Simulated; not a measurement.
# HfB (Fm-3m): further runs

One crystal, HfB, is run at these levels: PBEsol; tasks: single point, equation of state.

Everything below comes from runs of the program. Logs are shortened: lines on timing, memory, paths and dates and some standing lists are left out, and cuts for length are marked.

## 1. Starting point

Symmetry: Fm-3m, No. 225, cubic system. The conventional cell has a = 4.620 Å, b = 4.620 Å, c = 4.620 Å, α = 90.00°, β = 90.00°, γ = 90.00°. Around Hf (site symmetry m-3m) lie 6 B at 2.31 Å. B (site symmetry m-3m) has 6 Hf at 2.31 Å as nearest neighbours.

## 2. Single point, PBEsol, 11.59 Å³/atom (volume scaled by 0.94)

The input, input.yaml:

```yaml
crystal:
  lattice:
    - [0.0, 2.2628439111, 2.2628439111]
    - [2.2628439111, 0.0, 2.2628439111]
    - [2.2628439111, 2.2628439111, 0.0]
  atoms:
    - { symbol: Hf, position: [0.5, 0.5, 0.5] }
    - { symbol: B, position: [0.0, 0.0, 0.0] }
kpoints:
  mp_grid: { grid: [10, 10, 10] }
scf:
  occupations: { method: fermi_dirac, width: 0.05 }
hamiltonian:
  xc: pbesol
  pseudopotentials: { kind: all_electron, lapw: { basis_error: 0.001 } }
output:
  forces: true
  stress: true
  eigenvalues: true
```

Potentials or basis: all-electron LAPW, scalar-relativistic.

The run is started by

```sh
dft run input.yaml --threads 1 --pin off --max-ram 3072MiB --backend cpu --events-out ev --progress --plain --runs-dir out
```

The program printed:

```text
Warning: RAYON_NUM_THREADS=1 ignored (pool sized by the plan → 1); use --threads N
LAPW: plane waves up to 8.818 Å⁻¹, error target 1.0e-3 eV per atom; small_component_spin mean_spin; B in spheres of 0.883 Å, 5 of its electrons in bands, Dirac shells []; Hf in spheres of 1.380 Å, 42 of its electrons in bands, Dirac shells [] (how accurate: hamiltonian.pseudopotentials.lapw.basis_error, Limitations)
Engine: dft, x86_64-unknown-linux-gnu
Pseudopotentials: kind: all_electron
Pseudopotential: Hf, LAPW, valence charge 42, lapw/all_electron/scalar/gaussian/Hf, Koelling and Harmon's equation, gaussian nucleus
Pseudopotential: B, LAPW, valence charge 5, lapw/all_electron/scalar/gaussian/B, Koelling and Harmon's equation, gaussian nucleus
Functional definition: PBEsol
  exchange = pbesol_x
  correlation = pbesol_c
Crystal: 2 atoms, lattice volume = 23.174 Å³
Basis set: ecut = 296.2238753458885 eV, 283 PW (Γ), exchange–correlation at level 2
Bands: 29, of which v1, the nominal top of the filled ones, is band 24 counted from 1 (23 counted from 0)
Symmetry: 48 space group operations
Space group: Fm-3m (ITA 225), of the structure as read, at distance tolerance 2.9e-5 Å
k-points: 47 of 1000
Non-local potential: Hf, projectors of the file, none
Non-local potential: B, projectors of the file, none
Initial density: superposition of atomic densities (chi_scale 0.1, normalization cell, long waves kept (reshape's long-wave potential 0.00 eV rms))
Initial wavefunctions: plane waves of lowest kinetic energy (no species holds an atomic orbital)
Functional: x = pbesol(κ = 0.804, μ = 0.12345679012345678), c = pbesol(β = 0.046)
iter 1 solved again at ethr=4.40e-3 eV; its pass at ethr=1.00e-1 eV (dr2=2.07e0 eV) is discarded
SCF iter   1: F=—  HF=-410801.183573 eV  |F-HF|=—  |Δ(HF+E_count)|=         —  Δρ=8.15e-2  dr2=2.07e0  ethr=4.40e-3  ⟨swp⟩=2.0  Hψ=8281  notcnv=0
preconditioner: auto → Kerker (q_TF=auto, 3.070 Å⁻¹)  [metal: Δε(μ)=0.112 eV  Ē_g=18.233 eV  σ=0.050 eV  W_gap=0.49  n_scr=14 (ndim 8)  ℏωp=40.1 eV  f_vac=0.000  D(μ)=0.94/eV (n_scr^D=8)]
SCF iter   2: F=—  HF=-410800.423733 eV  |F-HF|=—  |Δ(HF+E_count)|=   7.60e-1  Δρ=3.33e-2  dr2=3.57e-1  ethr=4.40e-3  ⟨swp⟩=2.7  Hψ=4098  notcnv=0
SCF iter   3: F=—  HF=-410800.334709 eV  |F-HF|=—  |Δ(HF+E_count)|=   8.90e-2  Δρ=2.23e-2  dr2=1.65e-1  ethr=7.60e-4  ⟨swp⟩=2.0  Hψ=4121  notcnv=0
SCF iter   4: F=—  HF=-410800.269197 eV  |F-HF|=—  |Δ(HF+E_count)|=         —  Δρ=1.13e-2  dr2=4.14e-2  ethr=3.50e-4  ⟨swp⟩=2.0  Hψ=3857  notcnv=0
the basis was enlarged: its passes take 766.1 KiB over the memory plan, 1 of 1 planned eigensolver slots
iter 5 solved again at ethr=1.88e-6 eV; its pass at ethr=8.80e-5 eV (dr2=8.83e-4 eV) is discarded
SCF iter   5: F=—  HF=-410800.264349 eV  |F-HF|=—  |Δ(HF+E_count)|=   4.85e-3  Δρ=1.90e-3  dr2=8.83e-4  ethr=1.88e-6  ⟨swp⟩=2.0  Hψ=6908  notcnv=0
SCF iter   6: F=—  HF=-410800.264402 eV  |F-HF|=—  |Δ(HF+E_count)|=   5.33e-5  Δρ=8.33e-4  dr2=2.06e-4  ethr=1.88e-6  ⟨swp⟩=2.0  Hψ=3918  notcnv=0
SCF iter   7: F=—  HF=-410800.264385 eV  |F-HF|=—  |Δ(HF+E_count)|=   1.65e-5  Δρ=1.14e-4  dr2=2.70e-6  ethr=4.39e-7  ⟨swp⟩=2.0  Hψ=3918  notcnv=0
SCF iter   8: F=—  HF=-410800.264385 eV  |F-HF|=—  |Δ(HF+E_count)|=   7.86e-8  Δρ=3.52e-5  dr2=2.62e-7  ethr=5.75e-9  ⟨swp⟩=2.0  Hψ=3918  notcnv=0
SCF iter   9: F=-410800.264385 eV  HF=-410800.264385 eV  |F-HF|=1.85e-8  |Δ(HF+E_count)|=   1.01e-7  Δρ=1.14e-5  dr2=2.83e-8  ethr=5.58e-10  ⟨swp⟩=2.7  Hψ=3954  notcnv=0
SCF 1 converged in 9 iterations: F = -410800.264385 eV  dr2 = 2.83e-8
SCF converged after 9 iterations
Free energy (F): -410800.264385 eV
Harris-Foulkes:  -410800.264385 eV  (|F-HF|=1.85e-8)
Internal energy: -410800.256955 eV  (E = F + TS)
E sigma→0 (E₀):  -410800.260670 eV
Entropy (-TS):   -0.007430 eV (-3.715 meV/atom)
Fermi energy:    21.257451 eV
--- Per-component energies (eV) ---
  E_band       = -3996.014586
  E_kinetic    = 456990.210447
  E_xc         = -8402.567313
  E_electrostatic = -859387.900089  (all electrons and nuclei)
  E_smearing   = -0.007430  (= −TS)
  E_closure    = 0.000000  (closes the sum)
  E_atoms      = -410784.893067  (free atoms, spherical and without spin; not in F)
  Σ components = -410800.264385   (vs F -410800.264385, Δ=0.00e0)
  Basis errors (estimates in eV, not in F): energy 4.1e-4 per atom: plane waves 3.8e-4 (2.1e-4 summed), levels above the bands 2.5e-106, relativity 3.2e-8, radial functions 2.8e-5, core shells 8.7e-8; eigenvalues (radial functions only) 3.7e-6; not estimated: angular momenta, meshes, grids; target (lapw.basis_error) 1.0e-3; muffin-tin radii B 0.883 Å, Hf 1.380 Å
--- Forces (eV/Å), atoms counted from 1 ---
  atom   1  Hf    -0.00000000     0.00000000     0.00000000
  atom   2  B      0.00000000    -0.00000000    -0.00000000
  max |Σ_I F_I| component: 5.96e-32 eV/Å
--- Stress (GPa, compression-positive) ---
       41.307785       0.000000       0.000000
        0.000000      41.307785      -0.000000
        0.000000      -0.000000      41.307785
  P = ⅓ Tr σ = 41.3078 GPa (413.078 kbar)
--- Band table (eV; the first three rows and the last of 47) ---
  k-point 0: bands = ["-349.4610", "-349.4610", "-349.4610", "-177.5387", "-177.5387", "-177.5387", "-177.5247", "-177.5247", "-148.8761", "-38.3143", "-6.7954", "-6.7954", "-6.7954", "11.5211", "11.6978", "11.6978", "11.6978", "11.7047", "11.8143", "11.8143", "11.8143", "23.4333", "23.4333", "23.4333", "25.5384", "25.5384", "25.5384", "25.6428", "25.6428"]
  k-point 1: bands = ["-349.4610", "-349.4610", "-349.4610", "-177.5387", "-177.5387", "-177.5387", "-177.5247", "-177.5247", "-148.8761", "-38.3085", "-6.8891", "-6.8046", "-6.8046", "11.6845", "11.7052", "11.7052", "11.7100", "11.8068", "11.8068", "11.8146", "11.8449", "22.5509", "23.1279", "23.1279", "24.2800", "24.2800", "25.9816", "27.8208", "27.8208"]
  k-point 2: bands = ["-349.4610", "-349.4610", "-349.4610", "-177.5387", "-177.5387", "-177.5387", "-177.5247", "-177.5247", "-148.8761", "-38.2932", "-7.1269", "-6.8285", "-6.8285", "11.6829", "11.7246", "11.7246", "11.7252", "11.7884", "11.7884", "11.8154", "12.7047", "21.0416", "21.7975", "21.7975", "24.8648", "24.8648", "26.5004", "30.3453", "30.3453"]
  k-point 46: bands = ["-349.4610", "-349.4610", "-349.4610", "-177.5387", "-177.5387", "-177.5387", "-177.5247", "-177.5247", "-148.8761", "-38.2321", "-7.4535", "-7.2971", "-7.1242", "11.7344", "11.7429", "11.7434", "11.7513", "11.7709", "11.7722", "11.7859", "15.4371", "19.8792", "20.1057", "20.2866", "26.1488", "27.9948", "29.6426", "29.8132", "33.1892"]
```

It took 10 s on 1 thread of AMD EPYC 7R43 (Zen 3), shared host; peak memory 0.35 GiB.

Results:

```yaml
Free_energy: -410800.2644 eV
Pressure: 41.3 GPa
Band_gap_on_the_k_mesh: none (metal or under the smearing width)
```

## 3. Single point, PBEsol, 11.83 Å³/atom (volume scaled by 0.96)

input.yaml, as its differences from that of step 2:

```diff
@@ -2,5 +2,5 @@
   lattice:
-    - [0.0, 2.2628439111, 2.2628439111]
-    - [2.2628439111, 0.0, 2.2628439111]
-    - [2.2628439111, 2.2628439111, 0.0]
+    - [0.0, 2.2787799567, 2.2787799567]
+    - [2.2787799567, 0.0, 2.2787799567]
+    - [2.2787799567, 2.2787799567, 0.0]
   atoms:
```

Potentials or basis: all-electron LAPW, scalar-relativistic.

The run is started by

```sh
dft run input.yaml --threads 1 --pin off --max-ram 3072MiB --backend cpu --events-out ev --progress --plain --runs-dir out
```

Wall time 13 s (1 thread of AMD EPYC 7R43 (Zen 3), shared host); peak memory 0.34 GiB.

It converged, with:

```
Free energy            : -410800.3812 eV
Pressure               : 34.7 GPa
Band gap on the k mesh : none (metal or under the smearing width)
```

## 4. Single point, PBEsol, 12.08 Å³/atom (volume scaled by 0.98)

input.yaml, as its differences from that of step 3:

```diff
@@ -2,5 +2,5 @@
   lattice:
-    - [0.0, 2.2787799567, 2.2787799567]
-    - [2.2787799567, 0.0, 2.2787799567]
-    - [2.2787799567, 2.2787799567, 0.0]
+    - [0.0, 2.2944961772, 2.2944961772]
+    - [2.2944961772, 0.0, 2.2944961772]
+    - [2.2944961772, 2.2944961772, 0.0]
   atoms:
```

The run is started by

```sh
dft run input.yaml --threads 1 --pin off --max-ram 3072MiB --backend cpu --events-out ev --progress --plain --runs-dir out
```

Wall time 9.8 s (1 thread of AMD EPYC 7R43 (Zen 3), shared host); peak memory 0.34 GiB.

Results (log left out):

```yaml
Free_energy: -410800.4787 eV
Pressure: 28.7 GPa
Band_gap_on_the_k_mesh: none (metal or under the smearing width)
```

## 5. Single point, PBEsol, 12.33 Å³/atom

input.yaml, as its differences from that of step 4:

```diff
@@ -2,5 +2,5 @@
   lattice:
-    - [0.0, 2.2944961772, 2.2944961772]
-    - [2.2944961772, 0.0, 2.2944961772]
-    - [2.2944961772, 2.2944961772, 0.0]
+    - [0.0, 2.31, 2.31]
+    - [2.31, 0.0, 2.31]
+    - [2.31, 2.31, 0.0]
   atoms:
```

The run is started by

```sh
dft run input.yaml --threads 1 --pin off --max-ram 3072MiB --backend cpu --events-out ev --progress --plain --runs-dir out
```

It took 9.6 s on 1 thread of AMD EPYC 7R43 (Zen 3), shared host; peak memory 0.34 GiB.

It converged, with:

* Free energy: -410800.5586 eV
* Pressure: 23.3 GPa
* Band gap on the k mesh: none (metal or under the smearing width)

## 6. Single point, PBEsol, 12.57 Å³/atom (volume scaled by 1.02)

input.yaml, as its differences from that of step 5:

```diff
@@ -2,5 +2,5 @@
   lattice:
-    - [0.0, 2.31, 2.31]
-    - [2.31, 0.0, 2.31]
-    - [2.31, 2.31, 0.0]
+    - [0.0, 2.3252984591, 2.3252984591]
+    - [2.3252984591, 0.0, 2.3252984591]
+    - [2.3252984591, 2.3252984591, 0.0]
   atoms:
```

Potentials or basis: all-electron LAPW, scalar-relativistic.

The run is started by

```sh
dft run input.yaml --threads 1 --pin off --max-ram 3072MiB --backend cpu --events-out ev --progress --plain --runs-dir out
```

Run time: 12 s. Hardware: 1 thread of AMD EPYC 7R43 (Zen 3), shared host; peak memory 0.34 GiB.

The run converged. Its results:

- Free energy: -410800.6223 eV
- Pressure: 18.2 GPa
- Band gap on the k mesh: none (metal or under the smearing width)

## 7. Single point, PBEsol, 12.82 Å³/atom (volume scaled by 1.04)

input.yaml, as its differences from that of step 6:

```diff
@@ -2,5 +2,5 @@
   lattice:
-    - [0.0, 2.3252984591, 2.3252984591]
-    - [2.3252984591, 0.0, 2.3252984591]
-    - [2.3252984591, 2.3252984591, 0.0]
+    - [0.0, 2.3403982228, 2.3403982228]
+    - [2.3403982228, 0.0, 2.3403982228]
+    - [2.3403982228, 2.3403982228, 0.0]
   atoms:
```

The run is started by

```sh
dft run input.yaml --threads 1 --pin off --max-ram 3072MiB --backend cpu --events-out ev --progress --plain --runs-dir out
```

Run time: 9.7 s. Hardware: 1 thread of AMD EPYC 7R43 (Zen 3), shared host; peak memory 0.34 GiB.

Results (log left out):

```
Free energy            : -410800.6713 eV
Pressure               : 13.7 GPa
Band gap on the k mesh : none (metal or under the smearing width)
```

## 8. Single point, PBEsol, 13.07 Å³/atom (volume scaled by 1.06)

input.yaml, as its differences from that of step 7:

```diff
@@ -2,5 +2,5 @@
   lattice:
-    - [0.0, 2.3403982228, 2.3403982228]
-    - [2.3403982228, 0.0, 2.3403982228]
-    - [2.3403982228, 2.3403982228, 0.0]
+    - [0.0, 2.3553056198, 2.3553056198]
+    - [2.3553056198, 0.0, 2.3553056198]
+    - [2.3553056198, 2.3553056198, 0.0]
   atoms:
```

The run is started by

```sh
dft run input.yaml --threads 1 --pin off --max-ram 3072MiB --backend cpu --events-out ev --progress --plain --runs-dir out
```

Run time: 9.2 s. Hardware: 1 thread of AMD EPYC 7R43 (Zen 3), shared host; peak memory 0.34 GiB.

It converged, with:

* Free energy: -410800.7067 eV
* Pressure: 9.5 GPa
* Band gap on the k mesh: none (metal or under the smearing width)

## 9. Equation of state, PBEsol

Potentials or basis: all-electron LAPW, scalar-relativistic.

No new run: the results of the series are fitted here.

What came out:

* Equilibrium volume: 13.72 Å³/atom (rough: see the caveat)
* Bulk modulus: 177 GPa (rough)

Energy against volume, from the lowest point:
```csv
volume (Å³/atom),energy (meV/atom)
11.587,221.18
11.833,162.76
12.080,114.01
12.326,74.09
12.573,42.23
12.819,17.74
13.066,0.00
```

Caveat: the minimum lies near or beyond the end of the volumes run.
